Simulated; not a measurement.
# CdH2O2 and its elements: formation energy from the elements from a Python script

Is CdH2O2 stable against its elements? Wanted for CdH2O2 and its elements: a formation energy from the elements.

Program: an electronic-structure code, driven from Python. Level of theory: DFT r2SCAN, plane waves, PAW. These are calculated values, not measurements.

## 1. The structure

CdH2O2 P-3m1: Symmetry: P-3m1, No. 164, trigonal system. The conventional cell has a = 3.516 Å, b = 3.516 Å, c = 4.643 Å, α = 90.00°, β = 90.00°, γ = 120.00°. Around Cd (site symmetry -3m) lie 6 O at 2.32 Å. H (site symmetry 3m) is surrounded by 1 O at 0.97 Å. O (site symmetry 3m) is surrounded by 1 H at 0.97 Å.

Cd P6_3/mmc: The structure is hexagonal, space group P6_3/mmc (No. 194). The conventional cell has a = 2.979 Å, b = 2.979 Å, c = 5.618 Å, α = 90.00°, β = 90.00°, γ = 120.00°. Cd (site symmetry -6m2) has 12 Cd at 2.98 to 3.29 Å as nearest neighbours.

H in a box: Symmetry: Pmmm, No. 47, orthorhombic system. The conventional cell has a = 9.000 Å, b = 9.500 Å, c = 10.000 Å, α = 90.00°, β = 90.00°, γ = 90.00°. H (site symmetry mm2) has 1 H at 0.75 Å as nearest neighbours.

O in a box: It takes space group Pmmm (No. 47, orthorhombic). Conventional cell: a = 9.000 Å, b = 9.500 Å, c = 10.000 Å, α = 90.00°, β = 90.00°, γ = 90.00°. Around O (site symmetry mm2) lie 1 O at 1.23 Å.

The script holds or builds the structure itself.

## 2. The code

Contents of run_formation.py:

```python
"""Is CdH2O2 bound against its elements, after relaxing cells and atoms."""

from collections import Counter
import warnings

import dft as az
import numpy as np

XC = "r2scan"
ECUT = 620
KSPACING = 0.16
OCCUPATIONS = "cold"
WIDTH_EV = 0.02

POLARISED = {"O2"}

GASES = {"H2", "O2"}


def solve(name, crystal):
    calc = (
        crystal.calculation()
        .functional(XC)
        .basis(ECUT)
        .kpoints(spacing=KSPACING)
        .occupations(OCCUPATIONS, width=WIDTH_EV)
        .stress()
    )
    if name in POLARISED:
        calc = calc.spin("collinear")
    if name in GASES:
        return calc.kpoints(1, 1, 1).relax(force_tolerance=0.01, max_steps=40).run(threads=1, pin="off")
    calc = calc.relax(force_tolerance=0.01, max_steps=40, cell=True)
    return calc.run(threads=1, pin="off")


def counts(outcome):
    return Counter(site.symbol for site in outcome.lattice.sites)

def formation_energy(outcome, mu):
    n = counts(outcome)
    return (outcome.report["energy_sigma0_ev"] - sum(k * mu[element] for element, k in n.items())) / sum(n.values())


def volume_per_atom(outcome):
    return abs(np.linalg.det(outcome.lattice.cell_ang)) / len(outcome.lattice.sites)

warnings.simplefilter("ignore", az.DeckWarning)

phases = {}
cdh2o2 = (
    az.Lattice.from_parameters(3.515526, 3.515526, 4.642979, alpha=90.0, beta=90.0, gamma=120.0)
    .atom("Cd", [0.0, 0.0, 0.0])
    .atom("H", [2 / 3, 1 / 3, 0.550961])
    .atom("H", [1 / 3, 2 / 3, 0.449039])
    .atom("O", [2 / 3, 1 / 3, 0.759372])
    .atom("O", [1 / 3, 2 / 3, 0.240628])
)
phases["CdH2O2"] = cdh2o2
cd = (
    az.Lattice.from_parameters(2.97887, 2.97887, 5.61765, alpha=90, beta=90, gamma=120)
    .space_group(194)
    .atom("Cd", [1 / 3, 2 / 3, 0.25])
)
phases["Cd"] = cd
h2 = (
    az.Lattice.orthorhombic(9.0, 9.5, 10.0)
    .space_group(47, hermann_mauguin="Pmmm")
    .atom("H", [0.5, 0.5, 0.4625])
)
phases["H2"] = h2
o2 = (
    az.Lattice.orthorhombic(9.0, 9.5, 10.0)
    .space_group(47, hermann_mauguin="Pmmm")
    .atom("O", [0.5, 0.5, 0.4385])
    .moments(O=1.0)
)
phases["O2"] = o2

done = {name: solve(name, crystal) for name, crystal in phases.items()}

# energy of one atom in its reference phase
references = {"Cd": "Cd", "H": "H2", "O": "O2"}
mu = {element: done[name].report["energy_sigma0_ev"] / len(done[name].lattice.sites) for element, name in references.items()}

target = done["CdH2O2"]
heat = formation_energy(target, mu)
rows = [(name, len(o.lattice.sites), volume_per_atom(o), formation_energy(o, mu)) for name, o in done.items()]
print("     phase       atoms  V (A^3/atom)  E_form (eV/atom)")
for row in rows:
    print(f"{str(row[0]):>10}  {row[1]:10d}  {row[2]:12.3f}  {row[3]:16.4f}")
# no correction for the overbinding of the gas molecule is applied
```

## 3. The calls as engine input

The engine receives this input (first run):

```yaml
crystal:
  lattice:
    a: 3.515526
    b: 3.515526
    c: 4.642979
    alpha: 90.0
    beta: 90.0
    gamma: 120.0
  atoms:
    - { symbol: Cd, position: [0.0, 0.0, 0.0] }
    - { symbol: H, position: [0.6666666666666666, 0.3333333333333333, 0.550961] }
    - { symbol: H, position: [0.3333333333333333, 0.6666666666666666, 0.449039] }
    - { symbol: O, position: [0.6666666666666666, 0.3333333333333333, 0.759372] }
    - { symbol: O, position: [0.3333333333333333, 0.6666666666666666, 0.240628] }
basis:
  ecutwfc: 620.0
kpoints:
  mp_grid:
    kspacing: 0.16
hamiltonian:
  xc: r2scan
scf:
  occupations:
    method: cold
    width: 0.02
relax:
  f_tol: 0.01
  max_steps: 40
  cell: {}
output:
  stress: true
```

## 4. Running it

Launch:

```
python run_formation.py
```

What it wrote:

```text
     phase       atoms  V (A^3/atom)  E_form (eV/atom)
    CdH2O2           5         9.972           -1.1557
        Cd           2        21.901            0.0000
        H2           2       427.500            0.0000
        O2           2       427.500            0.0000
```

Wall time 3.3 min (1 thread of AMD EPYC 9R45 (Zen 5), shared host); peak memory 2.6 GiB.

## 5. The runs side by side

From the records of these 4 runs:

```csv
run,system,space group at the end,k spacing,k mesh,spin polarised,energy (eV/atom),from the elements (meV/atom),pressure (GPa),moment (μB/cell),SCF cycles in all,CPU time (s)
1,CdH2O2 (5 atoms),P-3m1,0.16,not set,not set,-1887.5652,-1155.7,0.00,0.00,30,31
2,Cd (2 atoms),P6_3/mmc,0.16,not set,not set,-8268.1827,0.0,-0.01,0.00,31,22
3,H (2 atoms),Pmmm,not set,"[1, 1, 1]",not set,-15.9460,0.0,0.00,0.00,13,13
4,O (2 atoms),Pmmm,not set,"[1, 1, 1]",yes,-565.9866,0.0,0.00,2.00,36,130
```

Totals carry meaning only in balanced differences at one level of theory.

## 6. Path of the relaxation of run 2

The steps of the relaxation:

```csv
step,E - E(step 1) (eV/cell),largest force component (eV/Å),pressure (GPa),volume (Å³)
1,0.0000,0.0000,0.50,43.17
2,-0.0011,0.0000,-0.15,43.72
3,-0.0020,0.0000,-0.40,44.08
4,-0.0024,0.0000,-0.14,43.90
5,-0.0025,0.0000,-0.01,43.80
6,-0.0026,0.0000,-0.01,43.80
```

Step 1 is the start. Step 6 repeats the geometry before it on a plane-wave basis chosen anew for that cell, so its energy need not be comparable with the rows above.

|  | before | after | change |
| --- | --- | --- | --- |
| a (Å) | 2.979 | 2.973 | -0.2 % |
| b (Å) | 2.979 | 2.973 | -0.2 % |
| c (Å) | 5.618 | 5.722 | +1.9 % |
| volume (Å³/atom) | 21.59 | 21.90 | +1.5 % |
| shortest distance (Å) | 2.979 | 2.973 | -0.2 % |
| space group (0.01 Å) | P6_3/mmc | P6_3/mmc | same |

Forces and stress were held to the start's 24 operations: a distortion of lower symmetry was not tested.

## 7. The relaxation of run 4, step by step

Step by step:

```
step  E - E(step 1) (eV/cell)  largest force component (eV/Å)
   1                   0.0000                          1.7481
   2                  -0.0205                          0.4951
   3                  -0.0222                          0.0281
   4                  -0.0222                          0.0051
   4                  -0.0222                          0.0051
```

Step 1 is the start.

## 8. What came out

| quantity | value |
| --- | --- |
| runs compared | 4 |
| energy of CdH2O2 (run 1) from the elements | -1156 meV/atom |

**Reading.** CdH2O2 lies 1156 meV/atom below its elements, which says nothing yet of competing compounds. The dearest, run 4 (O (2 atoms)), took some 10 times as long as run 3 (H (2 atoms)). In run 2, over 4 moves the cell grew by 1.5 % in volume, and the space group stayed P6_3/mmc. Run 4: After 3 moves the largest shift is 0.012 Å. Caveats:
- For the metals among these cells the mesh is coarse, so their volumes and pressures are rough.
- The program warned that this SCF threshold is loose for forces or stresses.
- r2SCAN tends to overestimate the moments of itinerant magnets.
- The compound is the structure given, not necessarily its lowest; energies are at zero temperature, with no correction for gases. Magnetic phases start from parallel moments and may not end in their lowest magnetic state. A semilocal functional's error on such energies is often 0.05 to 0.1 eV an atom, and 0.1 to 0.3 eV against gases such as O2 or F2. Whether this is the phase that is stable at ambient conditions was not tested.
